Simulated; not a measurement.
# The indium atom (doublet): from Hartree-Fock to the top rungs, def2-TZVP

How much of the correlation energy of the indium atom (doublet) does each wave-function method recover here?

Computed with an electronic-structure code, Gaussian basis. Level: def2-TZVP, core rule «outside noble gas», up to 9 orbitals frozen.

The runs, in order: UHF; CCSD(T) on ROHF; CCSD(T) on UHF; BCCD(T) on ROHF; CISD; CCSDT on ROHF; CCSDT on UHF; CASSCF and MRCISD+Q, 3 electrons in 4 orbitals; CASSCF and MRCISD+Q(relaxed), 3 electrons in 4 orbitals; CASSCF and NEVPT4(SD), 3 electrons in 4 orbitals; CASSCF and NEVPT2, 3 electrons in 4 orbitals; Full CI.

### Step 1. The atom

A free atom, in its lowest state of this spin that the program finds. No spin-orbit coupling is included. Elements past krypton take def2 core potentials.

1 atom, charge 0, spin multiplicity 2.

In the tables R marks a restricted open-shell determinant and U an unrestricted one; 'valence' is the active space of 3 electrons in 4 orbitals; energies count from the table's Hartree-Fock row.

### Step 2. UHF

The input, in.yaml:

```yaml
crystal:
  periodic: [false, false, false]
  atoms:
    - {symbol: In, position_ang: [0.000000, 0.000000, 0.000000]}
basis:
  gaussian: {orbitals: def2-TZVP}
magnetization: {spin_polarized: true, initial_magnetization: 1}
hamiltonian: {xc: hf}
output: {orbitals: {seedname: orbitals}}
```

Started as:

```
> dft run in.yaml --threads 1 --pin off --events-out ev --progress --plain --max-ram 2393MiB
```

Output:

```text
Functional definition: HF
  name "HF"
  cite "Fock, Z. Phys. 61, 126 (1930) doi:10.1007/BF01340294"
  parent pbe
  exchange = exact_x
  correlation = 0
516 factors; their error is unknown
mean field evaluation 1: about -5148.2397 eV, gradient 2.7e0 eV
mean field evaluation 2: about -5148.3960 eV, gradient 1.3e0 eV
mean field evaluation 4: about -5148.4431 eV, gradient 2.7e-1 eV
mean field evaluation 8: about -5148.6664 eV, gradient 5.3e-1 eV
mean field evaluation 16: about -5148.6329 eV, gradient 1.1e0 eV
mean field evaluation 32: about -5148.6687 eV, gradient 1.2e-1 eV
mean field -5148.66688557 eV, -189.2100181529 hartree, gradient 2.3e-5 eV, S^2 0.762933; 3 other end points of the search recorded, 0 dependent functions left out
reference -5148.66688557 eV, -189.2100181529 hartree; 11, 10 occupied and 39, 40 virtual orbitals, 516 factors
Total energy: -5148.66688557 eV, -189.2100181529 hartree
```

Wall time 0.36 s (1 thread of AMD EPYC 7R43, shared host).

From the report: ⟨S²⟩ of the determinant 0.763 (pure doublet: 0.75).

### Step 3. CCSD(T) on ROHF

The input, in.yaml:

```yaml
crystal:
  periodic: [false, false, false]
  atoms:
    - {symbol: In, position_ang: [0.000000, 0.000000, 0.000000]}
basis:
  gaussian: {orbitals: def2-TZVP}
magnetization: {spin_polarized: false, initial_magnetization: 1}
correlation: {method: ccsd_t, electrons: outside_noble_gas}
```

The command is unchanged.

Output:

```text
Functional definition: HF
  name "HF"
  cite "Fock, Z. Phys. 61, 126 (1930) doi:10.1007/BF01340294"
  parent pbe
  exchange = exact_x
  correlation = 0
323 factors; integrals over basis functions are off by at most 1.3e-4 eV
mean field evaluation 1: about -5148.3794 eV, gradient 2.3e0 eV
mean field evaluation 2: about -5148.3794 eV, gradient 2.3e0 eV
mean field evaluation 4: about -5148.5878 eV, gradient 5.0e-1 eV
mean field evaluation 8: about -5148.5875 eV, gradient 1.0e-4 eV
mean field evaluation 16: about -5148.5876 eV, gradient 1.3e-1 eV
mean field evaluation 32: about -5148.5875 eV, gradient 5.1e-4 eV
mean field evaluation 64: about -5148.5875 eV, gradient 2.8e-4 eV
mean field -5148.58747541 eV, -189.2070998835 hartree, gradient 5.7e-6 eV, S^2 0.750000; 4 other end points of the search recorded, 0 dependent functions left out
mean field evaluation 96: about -5148.6673 eV, gradient 3.5e-3 eV
9 core orbitals not correlated: weight in the atoms' cores, before any rotation towards them, 1.000 or more for the frozen orbitals, at most 0.000 for the correlated occupied ones
reference -5148.58747541 eV, -189.2070998835 hartree; 2, 1 occupied and 39, 40 virtual orbitals, 323 factors
second order -0.84982932 eV of doubles, -0.04309629 eV of singles
cycle   1  -1.09489690 eV  change   -2.0e-1 eV  update   5.0e-2
cycle   2  -1.19147586 eV  change   -9.7e-2 eV  update   2.0e-2
cycle   3  -1.19761522 eV  change   -6.1e-3 eV  update   4.2e-3
cycle   4  -1.19841843 eV  change   -8.0e-4 eV  update   7.7e-4
cycle   5  -1.19810607 eV  change    3.1e-4 eV  update   1.3e-4
cycle   6  -1.19821249 eV  change   -1.1e-4 eV  update   3.5e-5
cycle   7  -1.19818458 eV  change    2.8e-5 eV  update   8.3e-6
cycle   8  -1.19819194 eV  change   -7.4e-6 eV  update   1.8e-6
cycle   9  -1.19819100 eV  change    9.4e-7 eV  update   2.7e-7
perturbative correction -0.02249566 eV, -0.0008267003 hartree
Total energy: -5149.80816207 eV, -189.2519592907 hartree
```

Run time: 0.87 s. Hardware: 1 thread of AMD EPYC 7R43, shared host.

From the report: correlation -1.2207 eV; T1 0.024; largest double amplitude 0.07.

### Step 4. CCSD(T) on UHF

The input, in.yaml:

```yaml
crystal:
  periodic: [false, false, false]
  atoms:
    - {symbol: In, position_ang: [0.000000, 0.000000, 0.000000]}
basis:
  gaussian: {orbitals: def2-TZVP}
magnetization: {spin_polarized: true, initial_magnetization: 1}
correlation: {method: ccsd_t, electrons: outside_noble_gas}
```

The command is unchanged.

Output:

```text
Functional definition: HF
  name "HF"
  cite "Fock, Z. Phys. 61, 126 (1930) doi:10.1007/BF01340294"
  parent pbe
  exchange = exact_x
  correlation = 0
323 factors; integrals over basis functions are off by at most 1.3e-4 eV
mean field evaluation 1: about -5148.4642 eV, gradient 2.7e0 eV
mean field evaluation 2: about -5148.4643 eV, gradient 2.7e0 eV
mean field evaluation 4: about -5148.6671 eV, gradient 2.3e-1 eV
mean field evaluation 8: about -5148.6673 eV, gradient 2.9e-6 eV
mean field evaluation 16: about -5148.6671 eV, gradient 1.0e-1 eV
mean field evaluation 32: about -5148.6673 eV, gradient 2.2e-3 eV
mean field evaluation 64: about -5148.4648 eV, gradient 2.7e0 eV
mean field -5148.66729424 eV, -189.2100331714 hartree, gradient 1.6e-6 eV, S^2 0.762933; 4 other end points of the search recorded, 0 dependent functions left out
9 core orbitals not correlated: weight in the atoms' cores, before any rotation towards them, 1.000 or more for the frozen orbitals, at most 0.000 for the correlated occupied ones
reference -5148.66729424 eV, -189.2100331714 hartree; 2, 1 occupied and 39, 40 virtual orbitals, 323 factors
second order -0.81400009 eV of doubles, -0.00000000 eV of singles
cycle   1  -1.01220962 eV  change   -2.0e-1 eV  update   5.2e-2
cycle   2  -1.12108038 eV  change   -1.1e-1 eV  update   2.2e-2
cycle   3  -1.12589277 eV  change   -4.8e-3 eV  update   4.1e-3
cycle   4  -1.12716599 eV  change   -1.3e-3 eV  update   8.2e-4
cycle   5  -1.12677628 eV  change    3.9e-4 eV  update   1.5e-4
cycle   6  -1.12693184 eV  change   -1.6e-4 eV  update   4.3e-5
cycle   7  -1.12688760 eV  change    4.4e-5 eV  update   1.0e-5
cycle   8  -1.12689912 eV  change   -1.2e-5 eV  update   2.3e-6
cycle   9  -1.12689811 eV  change    1.0e-6 eV  update   3.2e-7
perturbative correction -0.01994594 eV, -0.0007329997 hartree
Total energy: -5149.81413829 eV, -189.2521789129 hartree
```

Run time: 0.81 s. Hardware: 1 thread of AMD EPYC 7R43, shared host.

From the report: ⟨S²⟩ of the determinant 0.763 (pure doublet: 0.75); correlation -1.1468 eV; T1 0.013; largest double amplitude 0.07.

### Step 5. BCCD(T) on ROHF

The input, in.yaml:

```yaml
crystal:
  periodic: [false, false, false]
  atoms:
    - {symbol: In, position_ang: [0.000000, 0.000000, 0.000000]}
basis:
  gaussian: {orbitals: def2-TZVP}
magnetization: {spin_polarized: false, initial_magnetization: 1}
correlation: {method: bccd_t, electrons: outside_noble_gas}
```

Same command.

Output:

```text
Functional definition: HF
  name "HF"
  cite "Fock, Z. Phys. 61, 126 (1930) doi:10.1007/BF01340294"
  parent pbe
  exchange = exact_x
  correlation = 0
323 factors; integrals over basis functions are off by at most 1.3e-4 eV
mean field evaluation 1: about -5148.3794 eV, gradient 2.3e0 eV
mean field evaluation 2: about -5148.3794 eV, gradient 2.3e0 eV
mean field evaluation 4: about -5148.5878 eV, gradient 5.0e-1 eV
mean field evaluation 8: about -5148.5875 eV, gradient 1.0e-4 eV
mean field evaluation 16: about -5148.5876 eV, gradient 1.3e-1 eV
mean field evaluation 32: about -5148.5875 eV, gradient 5.1e-4 eV
mean field evaluation 64: about -5148.5875 eV, gradient 2.8e-4 eV
mean field -5148.58747541 eV, -189.2070998835 hartree, gradient 5.7e-6 eV, S^2 0.750000; 4 other end points of the search recorded, 0 dependent functions left out
mean field evaluation 96: about -5148.6673 eV, gradient 3.5e-3 eV
9 core orbitals not correlated: weight in the atoms' cores, before any rotation towards them, 1.000 or more for the frozen orbitals, at most 0.000 for the correlated occupied ones
reference -5148.58747541 eV, -189.2070998835 hartree; 2, 1 occupied and 39, 40 virtual orbitals, 323 factors
second order -0.84982932 eV of doubles, -0.04309629 eV of singles
cycle   1  -1.09844110 eV  change   -2.0e-1 eV  update   5.0e-2
cycle   2  -1.19192113 eV  change   -9.3e-2 eV  update   2.0e-2
cycle   3  -1.19885685 eV  change   -6.9e-3 eV  update   4.2e-3
cycle   4  -1.19962421 eV  change   -7.7e-4 eV  update   7.7e-4
cycle   5  -1.19932617 eV  change    3.0e-4 eV  update   1.4e-4
cycle   6  -1.19944744 eV  change   -1.2e-4 eV  update   3.7e-5
cycle   7  -1.19940517 eV  change    4.2e-5 eV  update   9.5e-6
cycle   8  -1.19941688 eV  change   -1.2e-5 eV  update   2.2e-6
cycle   9  -1.19941465 eV  change    2.2e-6 eV  update   4.1e-7
perturbative correction -0.02126049 eV, -0.0007813087 hartree
Total energy: -5149.80815055 eV, -189.2519588675 hartree
```

It took 1 s on 1 thread of AMD EPYC 7R43, shared host.

From the report: correlation -1.2207 eV; largest double amplitude 0.07.

### Step 6. CISD

Changes to in.yaml since step 5:

```diff
@@ -7,2 +7,2 @@
 magnetization: {spin_polarized: false, initial_magnetization: 1}
-correlation: {method: bccd_t, electrons: outside_noble_gas}
+correlation: {active_space: {ras: {orbitals: [1, 1, 39], electrons: 3, max_holes: 2, max_particles: 2}, fixed_orbitals: true}}
```

Launched as before.

Output:

```text
Functional definition: HF
  name "HF"
  cite "Fock, Z. Phys. 61, 126 (1930) doi:10.1007/BF01340294"
  parent pbe
  exchange = exact_x
  correlation = 0
323 factors; integrals over basis functions are off by at most 1.3e-4 eV
mean field evaluation 1: about -5148.3794 eV, gradient 2.3e0 eV
mean field evaluation 2: about -5148.3794 eV, gradient 2.3e0 eV
mean field evaluation 4: about -5148.5878 eV, gradient 5.0e-1 eV
mean field evaluation 8: about -5148.5875 eV, gradient 1.0e-4 eV
mean field evaluation 16: about -5148.5875 eV, gradient 5.1e-4 eV
mean field evaluation 32: about -5148.5875 eV, gradient 8.6e-4 eV
mean field -5148.58747541 eV, -189.2070998835 hartree, gradient 5.7e-6 eV, S^2 0.750000; 3 other end points of the search recorded, 0 dependent functions left out
reference -5148.58747541 eV, -189.2070998835 hartree; 11, 10 occupied and 39, 40 virtual orbitals, 323 factors
state -5149.78550844 eV, -189.2511267853 hartree
Total energy: -5149.78550844 eV, -189.2511267853 hartree
```

Run time: 0.66 s. Hardware: 1 thread of AMD EPYC 7R43, shared host.

From the report: 681 determinants.

### Step 7. CCSDT on ROHF

The input, in.yaml:

```yaml
crystal:
  periodic: [false, false, false]
  atoms:
    - {symbol: In, position_ang: [0.000000, 0.000000, 0.000000]}
basis:
  gaussian: {orbitals: def2-TZVP}
magnetization: {spin_polarized: false, initial_magnetization: 1}
correlation: {method: ccsdt, electrons: outside_noble_gas}
```

Launched as before.

Output:

```text
Functional definition: HF
  name "HF"
  cite "Fock, Z. Phys. 61, 126 (1930) doi:10.1007/BF01340294"
  parent pbe
  exchange = exact_x
  correlation = 0
480 factors; integrals over basis functions are off by at most 2.2e-8 eV
mean field evaluation 1: about -5148.3794 eV, gradient 2.3e0 eV
mean field evaluation 2: about -5148.3794 eV, gradient 2.3e0 eV
mean field evaluation 4: about -5148.5879 eV, gradient 5.0e-1 eV
mean field evaluation 8: about -5148.5875 eV, gradient 1.6e-2 eV
mean field evaluation 16: about -5148.5854 eV, gradient 4.9e-1 eV
mean field evaluation 32: about -5148.5875 eV, gradient 5.3e-4 eV
mean field evaluation 64: about -5148.3796 eV, gradient 2.3e0 eV
mean field -5148.58747567 eV, -189.2070998931 hartree, gradient 1.7e-6 eV, S^2 0.750000; 4 other end points of the search recorded, 0 dependent functions left out
mean field evaluation 96: about -5148.6710 eV, gradient 3.4e-1 eV
9 core orbitals not correlated: weight in the atoms' cores, before any rotation towards them, 1.000 or more for the frozen orbitals, at most 0.000 for the correlated occupied ones
reference -5148.58747567 eV, -189.2070998931 hartree; 2, 1 occupied and 39, 40 virtual orbitals, 480 factors
second order -0.84983447 eV of doubles, -0.04309638 eV of singles
cycle   1  -1.09489970 eV  change   -2.0e-1 eV  update   5.2e-2
cycle   2  -1.22160038 eV  change   -1.3e-1 eV  update   2.3e-2
cycle   3  -1.22722853 eV  change   -5.6e-3 eV  update   3.8e-3
cycle   4  -1.22845542 eV  change   -1.2e-3 eV  update   7.5e-4
cycle   5  -1.22769037 eV  change    7.7e-4 eV  update   2.2e-4
cycle   6  -1.22784957 eV  change   -1.6e-4 eV  update   6.2e-5
cycle   7  -1.22783346 eV  change    1.6e-5 eV  update   1.1e-5
cycle   8  -1.22783067 eV  change    2.8e-6 eV  update   2.4e-6
cycle   9  -1.22783229 eV  change   -1.6e-6 eV  update   7.1e-7
cycle  10  -1.22783210 eV  change    1.8e-7 eV  update   1.4e-7
Total energy: -5149.81530778 eV, -189.2522218906 hartree
```

Wall time 2 s (1 thread of AMD EPYC 7R43, shared host).

From the report: correlation -1.2278 eV; T1 0.024; largest double amplitude 0.08.

### Step 8. CCSDT on UHF

The input, in.yaml:

```yaml
crystal:
  periodic: [false, false, false]
  atoms:
    - {symbol: In, position_ang: [0.000000, 0.000000, 0.000000]}
basis:
  gaussian: {orbitals: def2-TZVP}
magnetization: {spin_polarized: true, initial_magnetization: 1}
correlation: {method: ccsdt, electrons: outside_noble_gas}
```

The command is unchanged.

Output:

```text
Functional definition: HF
  name "HF"
  cite "Fock, Z. Phys. 61, 126 (1930) doi:10.1007/BF01340294"
  parent pbe
  exchange = exact_x
  correlation = 0
480 factors; integrals over basis functions are off by at most 2.2e-8 eV
mean field evaluation 1: about -5148.4640 eV, gradient 2.7e0 eV
mean field evaluation 2: about -5148.4641 eV, gradient 2.7e0 eV
mean field evaluation 4: about -5148.6672 eV, gradient 2.3e-1 eV
mean field evaluation 8: about -5148.6673 eV, gradient 2.7e-6 eV
mean field evaluation 16: about -5148.6671 eV, gradient 1.0e-1 eV
mean field evaluation 32: about -5148.6673 eV, gradient 1.6e-3 eV
mean field evaluation 64: about -5148.6673 eV, gradient 4.0e-4 eV
mean field -5148.66729469 eV, -189.2100331879 hartree, gradient 1.6e-6 eV, S^2 0.762933; 4 other end points of the search recorded, 0 dependent functions left out
9 core orbitals not correlated: weight in the atoms' cores, before any rotation towards them, 1.000 or more for the frozen orbitals, at most 0.000 for the correlated occupied ones
reference -5148.66729469 eV, -189.2100331879 hartree; 2, 1 occupied and 39, 40 virtual orbitals, 480 factors
second order -0.81400502 eV of doubles, -0.00000000 eV of singles
cycle   1  -1.01221219 eV  change   -2.0e-1 eV  update   5.4e-2
cycle   2  -1.14873315 eV  change   -1.4e-1 eV  update   2.5e-2
cycle   3  -1.15276728 eV  change   -4.0e-3 eV  update   3.6e-3
cycle   4  -1.15445972 eV  change   -1.7e-3 eV  update   8.0e-4
cycle   5  -1.15357429 eV  change    8.9e-4 eV  update   2.3e-4
cycle   6  -1.15380431 eV  change   -2.3e-4 eV  update   6.7e-5
cycle   7  -1.15378691 eV  change    1.7e-5 eV  update   1.3e-5
cycle   8  -1.15377709 eV  change    9.8e-6 eV  update   3.0e-6
cycle   9  -1.15378079 eV  change   -3.7e-6 eV  update   9.1e-7
cycle  10  -1.15378029 eV  change    5.0e-7 eV  update   1.7e-7
cycle  11  -1.15378034 eV  change   -5.1e-8 eV  update   4.0e-8
Total energy: -5149.82107503 eV, -189.2524338333 hartree
```

Run time: 2 s. Hardware: 1 thread of AMD EPYC 7R43, shared host.

From the report: ⟨S²⟩ of the determinant 0.763 (pure doublet: 0.75); correlation -1.1538 eV; T1 0.012; largest double amplitude 0.08.

### Step 9. CASSCF and MRCISD+Q, 3 electrons in 4 orbitals

The input, in.yaml:

```yaml
crystal:
  periodic: [false, false, false]
  atoms:
    - {symbol: In, position_ang: [0.000000, 0.000000, 0.000000]}
basis:
  gaussian: {orbitals: def2-TZVP}
magnetization: {spin_polarized: false, initial_magnetization: 1}
correlation: {method: fic_mrcisd_q, electrons: outside_noble_gas, active_space: {window: {electrons: 3, orbitals: 4}, shells: [{species: In, l: s, shell: 5}, {species: In, l: p, shell: 5}]}}
```

The command is unchanged.

Output:

```text
Functional definition: HF
  name "HF"
  cite "Fock, Z. Phys. 61, 126 (1930) doi:10.1007/BF01340294"
  parent pbe
  exchange = exact_x
  correlation = 0
480 factors; integrals over basis functions are off by at most 2.2e-8 eV
mean field evaluation 1: about -5148.3794 eV, gradient 2.3e0 eV
mean field evaluation 2: about -5148.3794 eV, gradient 2.3e0 eV
mean field evaluation 4: about -5148.5879 eV, gradient 5.0e-1 eV
mean field evaluation 8: about -5148.5875 eV, gradient 1.6e-2 eV
mean field evaluation 16: about -5148.5871 eV, gradient 3.2e-1 eV
mean field evaluation 32: about -5148.5875 eV, gradient 2.0e-4 eV
mean field -5148.58747567 eV, -189.2070998931 hartree, gradient 1.7e-6 eV, S^2 0.750000; 3 other end points of the search recorded, 0 dependent functions left out
reference -5148.58747567 eV, -189.2070998931 hartree; 11, 10 occupied and 39, 40 virtual orbitals, 480 factors
state -5149.14044583 eV, -189.2274211716 hartree
contracted CI cycle   1: correlation 0.00000000 eV, 0.0000000000 hartree, residual 4.49e0 eV
contracted CI cycle   2: correlation -0.63121332 eV, -0.0231966616 hartree, residual 1.06e0 eV
contracted CI cycle   3: correlation -0.66368376 eV, -0.0243899282 hartree, residual 2.52e-1 eV
contracted CI cycle   4: correlation -0.66534048 eV, -0.0244508116 hartree, residual 5.36e-2 eV
contracted CI cycle   5: correlation -0.66542224 eV, -0.0244538163 hartree, residual 1.32e-2 eV
contracted CI cycle   6: correlation -0.66542687 eV, -0.0244539863 hartree, residual 2.78e-3 eV
contracted CI cycle   7: correlation -0.66542704 eV, -0.0244539928 hartree, residual 5.72e-4 eV
state -5149.14044583 eV, -189.2274211716 hartree; corrected -5149.82637595 eV, -189.2526286383 hartree
Total energy: -5149.82637595 eV, -189.2526286383 hartree
Checks for a lower state left out: starts, orbital_swaps
```

It took 0.84 s on 1 thread of AMD EPYC 7R43, shared host.

From the report: 3 determinants; active occupations 1.93, 1.00, 0.03, 0.03.

### Step 10. CASSCF and MRCISD+Q(relaxed), 3 electrons in 4 orbitals

The input, in.yaml:

```yaml
crystal:
  periodic: [false, false, false]
  atoms:
    - {symbol: In, position_ang: [0.000000, 0.000000, 0.000000]}
basis:
  gaussian: {orbitals: def2-TZVP}
magnetization: {spin_polarized: false, initial_magnetization: 1}
correlation: {method: fic_mrcisd_q_relaxed, electrons: outside_noble_gas, active_space: {window: {electrons: 3, orbitals: 4}, shells: [{species: In, l: s, shell: 5}, {species: In, l: p, shell: 5}]}}
```

Same command.

Output:

```text
Functional definition: HF
  name "HF"
  cite "Fock, Z. Phys. 61, 126 (1930) doi:10.1007/BF01340294"
  parent pbe
  exchange = exact_x
  correlation = 0
480 factors; integrals over basis functions are off by at most 2.2e-8 eV
mean field evaluation 1: about -5148.3794 eV, gradient 2.3e0 eV
mean field evaluation 2: about -5148.3794 eV, gradient 2.3e0 eV
mean field evaluation 4: about -5148.5879 eV, gradient 5.0e-1 eV
mean field evaluation 8: about -5148.5875 eV, gradient 1.6e-2 eV
mean field evaluation 16: about -5148.5871 eV, gradient 3.2e-1 eV
mean field evaluation 32: about -5148.5875 eV, gradient 2.0e-4 eV
mean field -5148.58747567 eV, -189.2070998931 hartree, gradient 1.7e-6 eV, S^2 0.750000; 3 other end points of the search recorded, 0 dependent functions left out
reference -5148.58747567 eV, -189.2070998931 hartree; 11, 10 occupied and 39, 40 virtual orbitals, 480 factors
state -5149.14044583 eV, -189.2274211716 hartree
contracted CI cycle   1: correlation 0.00000000 eV, 0.0000000000 hartree, residual 4.49e0 eV
contracted CI cycle   2: correlation -0.63121332 eV, -0.0231966616 hartree, residual 1.08e0 eV
contracted CI cycle   3: correlation -0.66300969 eV, -0.0243651566 hartree, residual 3.75e-1 eV
contracted CI cycle   4: correlation -0.66786031 eV, -0.0245434137 hartree, residual 1.42e-1 eV
contracted CI cycle   5: correlation -0.66835391 eV, -0.0245615532 hartree, residual 3.16e-2 eV
contracted CI cycle   6: correlation -0.66838200 eV, -0.0245625855 hartree, residual 7.51e-3 eV
contracted CI cycle   7: correlation -0.66838346 eV, -0.0245626392 hartree, residual 1.51e-3 eV
contracted CI cycle   8: correlation -0.66838352 eV, -0.0245626413 hartree, residual 3.79e-4 eV
state -5149.14044583 eV, -189.2274211716 hartree; corrected -5149.82952489 eV, -189.2527443598 hartree
Total energy: -5149.82952489 eV, -189.2527443598 hartree
Checks for a lower state left out: starts, orbital_swaps
```

Wall time 0.87 s (1 thread of AMD EPYC 7R43, shared host).

From the report: 3 determinants; active occupations 1.93, 1.00, 0.03, 0.03.

(Part 1 of 2 ends here.)
